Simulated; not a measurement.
# La2F3: a trial structure relaxed, part 3 of 3

Aim: relax a trial structure of La2F3 and see where it ends.

DFT PBE, scalar-relativistic, plane waves, PAW. The steps go on from the part before.

**4. Relaxation on the finer mesh**

The end of the coarse run is made exact in the group found at a tolerance of 0.06 Å and reduced to its primitive cell.

Contents of input.yaml:

```yaml
crystal:
  lattice:
    - [3.8245770686, 0.0, 0.0]
    - [-1.9122885343, 3.3121809001, 0.0]
    - [0.0, 0.0, 6.95408963]
  atoms:
    - { symbol: La, position: [0.6666666667, 0.3333333333, 0.7875021495] }
    - { symbol: La, position: [0.3333333333, 0.6666666667, 0.2124978505] }
    - { symbol: F, position: [0.6666666667, 0.3333333333, 0.394050808] }
    - { symbol: F, position: [0.3333333333, 0.6666666667, 0.605949192] }
    - { symbol: F, position: [0.0, 0.0, 0.0] }
basis:
  ecutwfc: 420
kpoints:
  mp_grid: { grid: [12, 12, 6] }
hamiltonian:
  xc: pbe
scf:
  occupations: { method: gaussian, width: 0.1 }
output:
  forces: true
  stress: true
  eigenvalues: true
  write_density: true
  write_potential: true
  elf: true
  volumetric_format: npy
relax:
  adjacent_minimum: "off"
  f_tol: 0.01
  max_steps: 80
  cell: { stress_tol: 0.05 }
```

Launch:

```
dft run input.yaml --threads 1 --pin off --max-ram 2560MiB --backend cpu --events-out ev --progress --plain --runs-dir out
```

Output:

```text
Warning: RAYON_NUM_THREADS=1 ignored (pool sized by the plan → 1); use --threads N
Engine: dft, x86_64-unknown-linux-gnu
Pseudopotentials: kind: paw
Pseudopotential: La, paw, valence charge 11, recommended cutoff 420 eV (normal), La.paw
Pseudopotential: F, paw, valence charge 7, recommended cutoff 420 eV (normal), F.paw
Functional definition: PBE
  parameter kappa = 0.804
  parameter beta = 0.06672455060314922
  exchange = pbe_x(kappa = kappa, mu = beta*pi^2/3)
  correlation = pbe_c(beta = beta)
Crystal: 5 atoms, lattice volume = 88.092 Å³
Basis set: ecut = 420 eV, 1739 PW (Γ), exchange–correlation on 54×54×96 points (8 copies of the dense FFT grid, shifted against one another)
Bands: 27, of which v1, the nominal top of the filled ones, is band 22 counted from 1 (21 counted from 0)
Symmetry: 12 space group operations
Space group: P-3m1 (ITA 164), of the structure as read, at distance tolerance 4.4e-5 Å
k-points: 100 of 864
Non-local potential: La, projectors of the file, l = 0: 3, l = 1: 2, l = 2: 2, l = 3: 3
Non-local potential: F, projectors of the file, l = 0: 2, l = 1: 2, l = 2: 1
PAW form: soft (Blöchl's): semilocal exchange-correlation on the pseudo side does not see the compensation charge
PAW one-centre angular grid: La, 590 points (default); XC on 64 Gauss nodes
PAW one-centre angular grid: F, 110 points (default); XC on 64 Gauss nodes
Initial density: superposition of atomic densities (neutral atoms: chi_scale 0, normalization atom), corrected by the library's trained network
Initial wavefunctions: pseudopotential atomic-orbital guess
Functional: x = pbe(κ = 0.804, μ = 0.2195149727645171), c = pbe(β = 0.06672455060314922)
SCF iter   1: F=—  HF=-14931.559783 eV  |F-HF|=—  |Δ(HF+E_count)|=         —  Δρ=8.34e-3  dr2=1.08e-1  ethr=1.77e-3  ⟨swp⟩=6.0  Hψ=12120  notcnv=0
preconditioner: auto → LDOS  [metal: Δε(μ)=0.001 eV  Ē_g=11.408 eV  σ=0.100 eV  W_gap=0.00  n_scr=22 (ndim 8)  ℏωp=22.7 eV  f_vac=0.012  D(μ)=5.91/eV (n_scr^D=66)  β→1.0]
SCF iter   2: F=—  HF=-14931.548226 eV  |F-HF|=—  |Δ(HF+E_count)|=   1.16e-2  Δρ=4.01e-3  dr2=1.49e-2  ethr=2.50e-4  ⟨swp⟩=3.8  Hψ=6214  notcnv=0  defer=80
SCF iter   3: F=—  HF=-14931.548884 eV  |F-HF|=—  |Δ(HF+E_count)|=   6.58e-4  Δρ=2.20e-3  dr2=1.22e-2  ethr=3.46e-5  ⟨swp⟩=2.0  Hψ=4799  notcnv=0  defer=80
SCF iter   4: F=—  HF=-14931.546917 eV  |F-HF|=—  |Δ(HF+E_count)|=   1.97e-3  Δρ=7.31e-4  dr2=5.14e-4  ethr=2.83e-5  ⟨swp⟩=2.0  Hψ=4315  notcnv=0  defer=80
SCF iter   5: F=—  HF=-14931.547072 eV  |F-HF|=—  |Δ(HF+E_count)|=   1.56e-4  Δρ=2.21e-4  dr2=5.00e-5  ethr=1.20e-6  ⟨swp⟩=2.1  Hψ=4666  notcnv=0  defer=80
SCF iter   6: F=—  HF=-14931.547269 eV  |F-HF|=—  |Δ(HF+E_count)|=   1.97e-4  Δρ=1.02e-4  dr2=1.06e-5  ethr=1.16e-7  ⟨swp⟩=2.1  Hψ=4758  notcnv=0  defer=78
SCF iter   7: F=—  HF=-14931.547271 eV  |F-HF|=—  |Δ(HF+E_count)|=   1.41e-6  Δρ=3.26e-5  dr2=8.26e-7  ethr=2.46e-8  ⟨swp⟩=2.5  Hψ=4583  notcnv=0  defer=78
SCF iter   8: F=—  HF=-14931.547271 eV  |F-HF|=—  |Δ(HF+E_count)|=   1.72e-7  Δρ=1.55e-5  dr2=2.53e-7  ethr=1.92e-9  ⟨swp⟩=2.2  Hψ=4587  notcnv=0  defer=78
SCF iter   9: F=-14931.547271 eV  HF=-14931.547271 eV  |F-HF|=1.38e-8  |Δ(HF+E_count)|=   2.49e-8  Δρ=5.41e-6  dr2=3.03e-8  ethr=2.33e-10  ⟨swp⟩=22.7  Hψ=23926  notcnv=0
SCF 1 converged in 9 iterations: F = -14931.547271 eV  dr2 = 3.03e-8
relax step   1: F+E_penalty+E_count = -14931.54727083 eV  Δ(F+E_penalty+E_count) = +0.000e0 eV  max|allowed force component| = 5.862e-2 eV/Å  Δτ_max = 0.0000 Å  P = +0.189 GPa  Ω = 88.092 Å³  (9 SCF iters, dr2 threshold 1.00e-7 eV, accepted)
Crystal: 5 atoms, lattice volume = 88.793 Å³
Basis set: ecut = 420 eV, 1751 PW (Γ), exchange–correlation on 54×54×96 points (8 copies of the dense FFT grid, shifted against one another)
Initial density: handed on by an earlier stage of this run
Initial wavefunctions: those handed on with the density
iter 1 solved again at ethr=2.51e-4 eV; its pass at ethr=3.10e-3 eV (dr2=1.08e-1 eV) is discarded
SCF iter   1: F=—  HF=-14931.561837 eV  |F-HF|=—  |Δ(HF+E_count)|=         —  Δρ=5.19e-3  dr2=1.08e-1  ethr=2.51e-4  ⟨swp⟩=1.1  Hψ=18870  notcnv=0
preconditioner: auto → LDOS  [metal: Δε(μ)=0.007 eV  Ē_g=11.489 eV  σ=0.100 eV  W_gap=0.04  n_scr=22 (ndim 8)  ℏωp=22.6 eV  f_vac=0.022  D(μ)=6.64/eV (n_scr^D=68)  β→1.0]
SCF iter   2: F=—  HF=-14931.545011 eV  |F-HF|=—  |Δ(HF+E_count)|=   1.68e-2  Δρ=4.04e-3  dr2=1.71e-2  ethr=2.51e-4  ⟨swp⟩=3.5  Hψ=5435  notcnv=0
SCF iter   3: F=—  HF=-14931.542832 eV  |F-HF|=—  |Δ(HF+E_count)|=   2.18e-3  Δρ=1.09e-3  dr2=6.06e-3  ethr=3.98e-5  ⟨swp⟩=2.2  Hψ=4692  notcnv=0
SCF iter   4: F=—  HF=-14931.542262 eV  |F-HF|=—  |Δ(HF+E_count)|=   5.70e-4  Δρ=7.31e-4  dr2=1.40e-3  ethr=1.41e-5  ⟨swp⟩=2.8  Hψ=4031  notcnv=0
SCF iter   5: F=—  HF=-14931.542111 eV  |F-HF|=—  |Δ(HF+E_count)|=   1.51e-4  Δρ=2.67e-4  dr2=1.08e-4  ethr=3.27e-6  ⟨swp⟩=2.0  Hψ=3466  notcnv=0
SCF iter   6: F=—  HF=-14931.542299 eV  |F-HF|=—  |Δ(HF+E_count)|=   1.88e-4  Δρ=9.36e-5  dr2=1.01e-5  ethr=2.52e-7  ⟨swp⟩=2.0  Hψ=4902  notcnv=0  defer=1
SCF iter   7: F=—  HF=-14931.542302 eV  |F-HF|=—  |Δ(HF+E_count)|=   2.92e-6  Δρ=4.29e-5  dr2=1.32e-6  ethr=2.34e-8  ⟨swp⟩=2.2  Hψ=4557  notcnv=0  defer=1
SCF iter   8: F=-14931.542302 eV  HF=-14931.542302 eV  |F-HF|=2.42e-8  |Δ(HF+E_count)|=   4.98e-8  Δρ=1.22e-5  dr2=1.36e-7  ethr=8.97e-10  ⟨swp⟩=18.1  Hψ=27641  notcnv=0
SCF 2 converged in 8 iterations: F = -14931.542302 eV  dr2 = 1.36e-7
  Residual-converged pass: ⟨swp⟩=1.0  Hψ=3120  notcnv=0  max |occ|·‖R‖ = 7.0e-9 eV (tolerance 1.0e-8 eV)  dr2=1.36e-7  dr2_onsite=8.89e-9  max |Δocc| = 5.0e-10
relax step   2: F+E_penalty+E_count = -14931.54230230 eV  Δ(F+E_penalty+E_count) = +4.969e-3 eV  max|allowed force component| = 1.661e-1 eV/Å  Δτ_max = 0.0227 Å  P = -0.293 GPa  Ω = 88.793 Å³  energy of the carried Pulay correction = -1.783e-3 eV  (8 SCF iters, dr2 threshold 3.86e-7 eV, rejected (line search))
Crystal: 5 atoms, lattice volume = 88.329 Å³
iter 1 solved again at ethr=1.07e-4 eV; its pass at ethr=3.10e-3 eV (dr2=4.61e-2 eV) is discarded
SCF iter   1: F=—  HF=-14931.556390 eV  |F-HF|=—  |Δ(HF+E_count)|=         —  Δρ=3.54e-3  dr2=4.71e-2  ethr=1.07e-4  ⟨swp⟩=1.1  Hψ=16270  notcnv=0
preconditioner: auto → LDOS  [metal: Δε(μ)=0.001 eV  Ē_g=11.433 eV  σ=0.100 eV  W_gap=0.01  n_scr=22 (ndim 8)  ℏωp=22.7 eV  f_vac=0.022  D(μ)=6.18/eV (n_scr^D=66)  β→1.0]
SCF iter   2: F=—  HF=-14931.548313 eV  |F-HF|=—  |Δ(HF+E_count)|=   8.08e-3  Δρ=2.63e-3  dr2=6.72e-3  ethr=1.07e-4  ⟨swp⟩=2.9  Hψ=4961  notcnv=0
SCF iter   3: F=—  HF=-14931.547502 eV  |F-HF|=—  |Δ(HF+E_count)|=   8.11e-4  Δρ=7.84e-4  dr2=3.00e-3  ethr=1.56e-5  ⟨swp⟩=2.0  Hψ=4641  notcnv=0
SCF iter   4: F=—  HF=-14931.547201 eV  |F-HF|=—  |Δ(HF+E_count)|=   3.01e-4  Δρ=5.33e-4  dr2=8.10e-4  ethr=6.98e-6  ⟨swp⟩=2.5  Hψ=3774  notcnv=0
SCF iter   5: F=—  HF=-14931.547089 eV  |F-HF|=—  |Δ(HF+E_count)|=   1.12e-4  Δρ=1.46e-4  dr2=4.87e-5  ethr=1.88e-6  ⟨swp⟩=2.1  Hψ=3602  notcnv=0
SCF iter   6: F=—  HF=-14931.547277 eV  |F-HF|=—  |Δ(HF+E_count)|=   1.88e-4  Δρ=5.85e-5  dr2=4.37e-6  ethr=1.13e-7  ⟨swp⟩=2.0  Hψ=4718  notcnv=0
SCF iter   7: F=—  HF=-14931.547278 eV  |F-HF|=—  |Δ(HF+E_count)|=   5.79e-7  Δρ=2.18e-5  dr2=4.12e-7  ethr=1.02e-8  ⟨swp⟩=2.2  Hψ=4892  notcnv=0
SCF iter   8: F=—  HF=-14931.547278 eV  |F-HF|=—  |Δ(HF+E_count)|=   1.29e-9  Δρ=7.94e-6  dr2=6.87e-8  ethr=9.58e-10  ⟨swp⟩=2.8  Hψ=5378  notcnv=0
SCF iter   9: F=—  HF=-14931.547278 eV  |F-HF|=—  |Δ(HF+E_count)|=   5.94e-9  Δρ=2.88e-6  dr2=7.31e-9  ethr=1.60e-10  ⟨swp⟩=2.4  Hψ=4534  notcnv=0
SCF iter  10: F=—  HF=-14931.547278 eV  |F-HF|=—  |Δ(HF+E_count)|=   2.97e-9  Δρ=9.06e-7  dr2=7.50e-10  ethr=1.70e-11  ⟨swp⟩=2.0  Hψ=3864  notcnv=0
SCF iter  11: F=-14931.547278 eV  HF=-14931.547278 eV  |F-HF|=4.18e-11  |Δ(HF+E_count)|=  5.46e-10  Δρ=2.05e-7  dr2=2.94e-11  ethr=1.00e-12  ⟨swp⟩=11.7  Hψ=21473  notcnv=0
the search or the solves at the SCF's close seem to have found levels that the self-consistency loop had missed (the run counts 1). By its estimate they hold under 1e-12 electrons; where the run keeps them, the occupations were computed again with them
SCF 3 converged in 11 iterations: F = -14931.547278 eV  dr2 = 2.94e-11
relax step   3: F+E_penalty+E_count = -14931.54727800 eV  Δ(F+E_penalty+E_count) = -7.166e-6 eV  max|allowed force component| = 9.280e-3 eV/Å  Δτ_max = 0.0062 Å  P = +0.010 GPa  Ω = 88.329 Å³  energy of the carried Pulay correction = -6.041e-4 eV  (11 SCF iters, accepted)
[... 10 lines left out ...]
relax step   4: F+E_penalty+E_count = -14931.54789265 eV  Δ(F+E_penalty+E_count) = -6.147e-4 eV  max|allowed force component| = 9.288e-3 eV/Å  Δτ_max = 0.0000 Å  P = +0.026 GPa  Ω = 88.329 Å³  stress off target by 6.27e-2 GPa  SCF on the basis re-selected at this cell (its energy is not comparable with the rows above)  (5 SCF iters)
[... 11 lines left out ...]
relax step   5: F+E_penalty+E_count = -14931.54774643 eV  Δ(F+E_penalty+E_count) = +1.462e-4 eV  max|allowed force component| = 1.522e-2 eV/Å  Δτ_max = 0.0009 Å  P = -0.040 GPa  Ω = 88.385 Å³  energy of the carried Pulay correction = -1.428e-4 eV  (6 SCF iters, dr2 threshold 9.84e-9 eV, rejected (line search))
[... 12 lines left out ...]
relax step   6: F+E_penalty+E_count = -14931.54781279 eV  Δ(F+E_penalty+E_count) = +7.986e-5 eV  max|allowed force component| = 5.644e-3 eV/Å  Δτ_max = 0.0010 Å  P = -0.012 GPa  Ω = 88.371 Å³  energy of the carried Pulay correction = -1.080e-4 eV  (8 SCF iters, accepted)
iter 1 solved again at ethr=4.95e-7 eV; its pass at ethr=3.10e-3 eV (dr2=2.13e-4 eV) is discarded
SCF iter   1: F=—  HF=-14931.547707 eV  |F-HF|=—  |Δ(HF+E_count)|=         —  Δρ=6.83e-6  dr2=2.31e-8  ethr=4.95e-7  ⟨swp⟩=6.8  Hψ=22082  notcnv=0
eigensolver tolerance schedule: the retry pair's looser diagonalisation over-reported the residual by 9203.74 of it (diagonalisation noise at an unbounded share of the residual, at the tolerance the schedule requests for it); recorded, not acted on — ethr = c·dr2/N_el stays at c = 1.0e-1
preconditioner: auto → LDOS  [metal: Δε(μ)=0.007 eV  Ē_g=11.452 eV  σ=0.100 eV  W_gap=0.04  n_scr=22 (ndim 8)  ℏωp=22.7 eV  f_vac=0.023  D(μ)=6.37/eV (n_scr^D=68)  β→1.0]
SCF iter   2: F=—  HF=-14931.547898 eV  |F-HF|=—  |Δ(HF+E_count)|=   1.91e-4  Δρ=6.81e-6  dr2=3.74e-8  ethr=5.37e-11  ⟨swp⟩=4.5  Hψ=7346  notcnv=0
SCF iter   3: F=—  HF=-14931.547898 eV  |F-HF|=—  |Δ(HF+E_count)|=   2.50e-9  Δρ=2.89e-6  dr2=3.92e-9  ethr=5.37e-11  ⟨swp⟩=2.2  Hψ=4410  notcnv=0
SCF iter   4: F=—  HF=-14931.547898 eV  |F-HF|=—  |Δ(HF+E_count)|=   4.77e-9  Δρ=1.73e-6  dr2=1.95e-9  ethr=9.13e-12  ⟨swp⟩=2.2  Hψ=4195  notcnv=0
SCF iter   5: F=—  HF=-14931.547898 eV  |F-HF|=—  |Δ(HF+E_count)|=   2.00e-9  Δρ=3.44e-7  dr2=5.79e-11  ethr=4.54e-12  ⟨swp⟩=2.0  Hψ=4414  notcnv=0
SCF iter   6: F=-14931.547898 eV  HF=-14931.547898 eV  |F-HF|=1.09e-11  |Δ(HF+E_count)|=  3.64e-12  Δρ=1.21e-7  dr2=1.20e-11  ethr=1.00e-12  ⟨swp⟩=8.6  Hψ=14807  notcnv=0
SCF 7 converged in 6 iterations: F = -14931.547898 eV  dr2 = 1.20e-11
relax step   7: F+E_penalty+E_count = -14931.54789795 eV  Δ(F+E_penalty+E_count) = -8.516e-5 eV  max|allowed force component| = 5.644e-3 eV/Å  Δτ_max = 0.0000 Å  P = -0.011 GPa  Ω = 88.371 Å³  stress off target by 2.38e-2 GPa  SCF on the basis re-selected at this cell (its energy is not comparable with the rows above)  (6 SCF iters)
basis re-selected at this cell: Δ(F+E_penalty+E_count) = -8.516e-5 eV, ΔP = +0.001 GPa vs the last step (what re-selecting the basis moved, of the pressure what is left beyond the Pulay correction that the steps carried, after the strain that the cell walked since its last selection, with what the two solves' SCF thresholds leave and, on support functions, any second-order correction that the steps lacked; it is no measure of the basis error at this ecutwfc). This SCF's stress stands 2.38e-2 GPa from its target on what of the cell is left free (relax.cell.stress_tol is 5.00e-2 GPa) and its largest allowed force component is 5.64e-3 eV/Å (relax.f_tol is 1.00e-2 eV/Å): within both
SCF converged after 6 iterations
Free energy (F): -14931.547898 eV
Harris-Foulkes:  -14931.547898 eV  (|F-HF|=1.09e-11)
Internal energy: -14931.516050 eV  (E = F + TS)
E sigma→0 (E₀):  -14931.531974 eV
Entropy (-TS):   -0.031848 eV (-6.370 meV/atom)
Fermi energy:    12.518178 eV
--- Per-component energies (eV) ---
  E_band       = -97.801457
  E_kinetic    = 1006.981517
  E_local      = -2290.162769  (includes V_loc(G=0)·N_el)
  E_nonlocal   = 416.240278
  E_hartree    = 850.201522
  E_xc         = -518.564240
  E_vxc        = -602.850140  (∫ρ·V_xc dr)
  E_paw        = -11437.482285  (= ΣΔE_a)
  E_vpaw       = -328.419564  (= ΣTr[D̂ρ^β])
  E_aug_tail   = 0.006187  (compensation charges beyond the density's cutoff)
  E_ewald      = -2958.736260
  E_smearing   = -0.031848  (= −TS)
  E_closure    = 0.000000  (closes the sum)
  Σ components = -14931.547898   (vs F -14931.547898, Δ=0.00e0)
--- Forces (eV/Å), atoms counted from 1 ---
  atom   1  La    -0.00000000    -0.00000000     0.00135884
  atom   2  La     0.00000000     0.00000000    -0.00135884
  atom   3  F     -0.00000000    -0.00000000    -0.00564418
  atom   4  F      0.00000000     0.00000000     0.00564418
  atom   5  F      0.00000000    -0.00000000     0.00000000
  max |Σ_I F_I| component: 1.39e-17 eV/Å
--- Stress (GPa, compression-positive) ---
       -0.023796       0.000000      -0.000000
       -0.000000      -0.023796       0.000000
       -0.000000       0.000000       0.016001
  P = ⅓ Tr σ = -0.0105 GPa (-0.105 kbar)
--- Band table (eV; the first three rows and the last of 100) ---
  k-point 0: bands = ["-21.1914", "-21.0007", "-14.2259", "-13.3833", "-12.9074", "-4.6803", "-4.4763", "-4.4763", "-4.4005", "-4.3813", "-4.3813", "3.8959", "4.0305", "4.0305", "4.4732", "4.8478", "4.8478", "5.5820", "5.5820", "5.7407", "11.9015", "12.3555", "13.0696", "13.1453", "13.1453", "13.4742", "14.0604"]
  k-point 1: bands = ["-21.1845", "-21.0083", "-14.2187", "-13.3908", "-12.9062", "-4.7453", "-4.4714", "-4.4714", "-4.3863", "-4.3863", "-4.3315", "3.8784", "4.0072", "4.0072", "4.5043", "4.8947", "4.8947", "5.5609", "5.5609", "5.6883", "12.0496", "12.4011", "13.1238", "13.1545", "13.1545", "13.4211", "14.0493"]
  k-point 2: bands = ["-21.1685", "-21.0256", "-14.2039", "-13.4061", "-12.9037", "-4.8332", "-4.4591", "-4.4591", "-4.3988", "-4.3988", "-4.2353", "3.8483", "3.9655", "3.9655", "4.5656", "4.9922", "4.9922", "5.5101", "5.5101", "5.5817", "12.3770", "12.5315", "13.1729", "13.1729", "13.2065", "13.3336", "14.0374"]
  k-point 99: bands = ["-20.9105", "-20.9105", "-14.3007", "-13.3016", "-13.3016", "-5.1185", "-4.9976", "-4.9976", "-4.9202", "-4.6257", "-4.6257", "4.0442", "4.2466", "4.2466", "4.8771", "4.9770", "4.9770", "5.8581", "5.8581", "5.9084", "12.5618", "12.5618", "12.8942", "13.1183", "13.7529", "13.7529", "13.9120"]
--- Relaxed structure (5 steps of the walk, 3 accepted, 2 SCFs on fresh bases) ---
  F+E_penalty+E_count = -14931.54789795 eV   max|allowed force component| = 5.644e-3 eV/Å   (the final SCF, on the basis selected at the relaxed cell)
  cell:  # Å, volume = 88.3711 Å³
    - [3.8246760213470234, 4.414485062541609e-34, 8.887905465248756e-19]
    - [-1.9123380106735117, 3.312266595731716, -4.443952732624397e-19]
    - [1.6160555826188532e-18, -8.026697918425971e-34, 6.975743909730748]
  atoms:
    - { symbol: La, position: [0.6666666666666667, 0.33333333333333337, 0.7867548974363078] }
    - { symbol: La, position: [0.33333333333333337, 0.6666666666666667, 0.21324510256369222] }
    - { symbol: F, position: [0.6666666666666667, 0.33333333333333337, 0.3939542348690541] }
    - { symbol: F, position: [0.33333333333333337, 0.6666666666666667, 0.6060457651309457] }
    - { symbol: F, position: [-2.056632709444737e-36, -1.308304861825311e-35, -2.173362978918411e-70] }
```

Wall time 4.3 min (1 thread of Intel Xeon at 2.50GHz (Skylake/Cascade Lake), shared host); peak memory 0.54 GiB.

Step by step:

| step | energy from step 1 (eV/cell) | largest force component (eV/Å) | pressure (GPa) | volume (Å³) |
| --- | --- | --- | --- | --- |
| 1 | 0.0000 | 0.0586 | 0.19 | 88.09 |
| 2 | 0.0050 | 0.1661 | -0.29 | 88.79 |
| 3 | 0.0000 | 0.0093 | 0.01 | 88.33 |
| 4 | -0.0006 | 0.0093 | 0.03 | 88.33 |
| 5 | -0.0005 | 0.0152 | -0.04 | 88.38 |
| 6 | -0.0005 | 0.0056 | -0.01 | 88.37 |
| 7 | -0.0006 | 0.0056 | -0.01 | 88.37 |

Step 1 is the start. Steps 4, 7 each repeat the geometry before them on a plane-wave basis chosen anew, so the energy can jump there without any move. Steps 2, 5 were tried and not accepted.

|  | before | after | change |
| --- | --- | --- | --- |
| a (Å) | 3.825 | 3.825 | 0.0 % |
| b (Å) | 3.825 | 3.825 | 0.0 % |
| c (Å) | 6.954 | 6.976 | +0.3 % |
| volume (Å³/atom) | 17.62 | 17.67 | +0.3 % |
| shortest distance (Å) | 2.544 | 2.543 | 0.0 % |
| space group (0.01 Å) | P-3m1 | P-3m1 | same |

The run keeps the 12 symmetry operations of the start, so it could not have lowered the symmetry.

Density in a lattice plane of the grid's cell (edges 3.82 and 6.98 Å, at 0.333 of the third edge), which holds La and F.

Ten even steps from '0' (0.04 e/Å³) to '9' (12.62 e/Å³):
```
00000000000000
00000000011000
00000001111100
00000001111110
00000001111110
00000000111100
00000000000000
00000000000000
00000000000000
00000000000000
00000000243100
00000001598300
00000000355200
00000000011000
00000000000000
00000000000000
00000000000000
00000000000000
00000000000000
00000000000000
```
Columns run along the first of these edges and rows up along the second, over one cell in 14 and 20 even steps from the bottom left corner. Atoms in the plane (fractional): La at (0.67, 0.79), F at (0.67, 0.39).

ELF in the same plane.

Ten even steps from '0' (0.02) to '9' (0.83):
```
01110013687520
10000148999973
20001489756897
41001699300598
30001599512798
10000279989995
01221027999851
02331000122100
01221000121100
00000015788730
00000158999973
00000169856984
01220149988983
14653115888741
36885201233200
47876310111101
23443222444322
10110113687521
00000012465420
01211001233210
```
Columns run along the first of these edges and rows up along the second, over one cell in 14 and 20 even steps from the bottom left corner. Atoms in the plane (fractional): La at (0.67, 0.79), F at (0.67, 0.39).

Both are smooth fields of the valence electrons: close to the nuclei they are not physical.

Maxima of ELF outside the ion cores: 0.82 in the shell around F, 0.6 Å from F; 0.71 between the atoms, 2.1 Å from La.

**5. The same system, input altered**

Contents of input.yaml:

```yaml
crystal:
  lattice:
    - [3.8246760213, 0.0, 0.0]
    - [-1.9123380107, 3.3122665957, 0.0]
    - [0.0, 0.0, 6.9757439097]
  atoms:
    - { symbol: La, position: [0.6666666667, 0.3333333333, 0.7867548974] }
    - { symbol: La, position: [0.3333333333, 0.6666666667, 0.2132451026] }
    - { symbol: F, position: [0.6666666667, 0.3333333333, 0.3939542349] }
    - { symbol: F, position: [0.3333333333, 0.6666666667, 0.6060457651] }
    - { symbol: F, position: [0.0, 0.0, 0.0] }
basis:
  ecutwfc: 420
kpoints:
  mp_grid: { grid: [12, 12, 6], kspacing: 0.3 }
hamiltonian:
  xc: pbe
scf:
  occupations: { method: gaussian, width: 0.1 }
  max_iter: 50
output:
  forces: true
  eigenvalues: true
  stress: true
```

Launch:

```
dft run input.yaml --threads 1 --pin off --max-ram 2560MiB --backend cpu --events-out ev --progress --plain --runs-dir out
```

Output:

```text
Error: invalid value for `kpoints.mp_grid.kspacing`: mutually exclusive with `grid` — set one or the other
```

It took 0.21 s on 1 thread of Intel Xeon at 2.50GHz (Skylake/Cascade Lake), shared host; peak memory 0.082 GiB.

**6. Why it ended so**

The run ended at the input check. The line that matters: «invalid value for `kpoints.mp_grid.kspacing`: mutually exclusive with `grid` — set one or the other»

The suspect setting: kpoints.mp_grid.kspacing is 0.3. The mesh can't be built from what was typed.

Remedy: delete kpoints.mp_grid.kspacing.

**7. What came out**

What follows sums up all 3 parts. Changes of volume or cell count from the first structure of part 1.

```
                                                              quantity                                                                       value
                                symmetry at the end (tolerance 0.05 Å)                                                 space group P-3m1 (No. 164)
                                                     conventional cell  a = 3.825 Å, b = 3.825 Å, c = 6.976 Å, α = 90.00°, β = 90.00°, γ = 120.00°
                                                                volume                                                               17.67 Å³/atom
energy over the elements (uncorrected; H, N, O, F and Cl as molecules)                                                               -2.91 eV/atom
                                                       gap on the mesh                                                                none (metal)
```

In words: The space group P-3m1 (No. 164) is kept, and the volume per atom grows by 1.0 % from the first guess. It lies below the elements, which doesn't yet make it stable: competing phases were not computed in this session. No finished test with a distortion of lower symmetry is shown, so the end may be a saddle point. The runs treat La without spin-orbit coupling. Spin polarisation is off in the runs that give these values; a magnetic solution could lie lower.
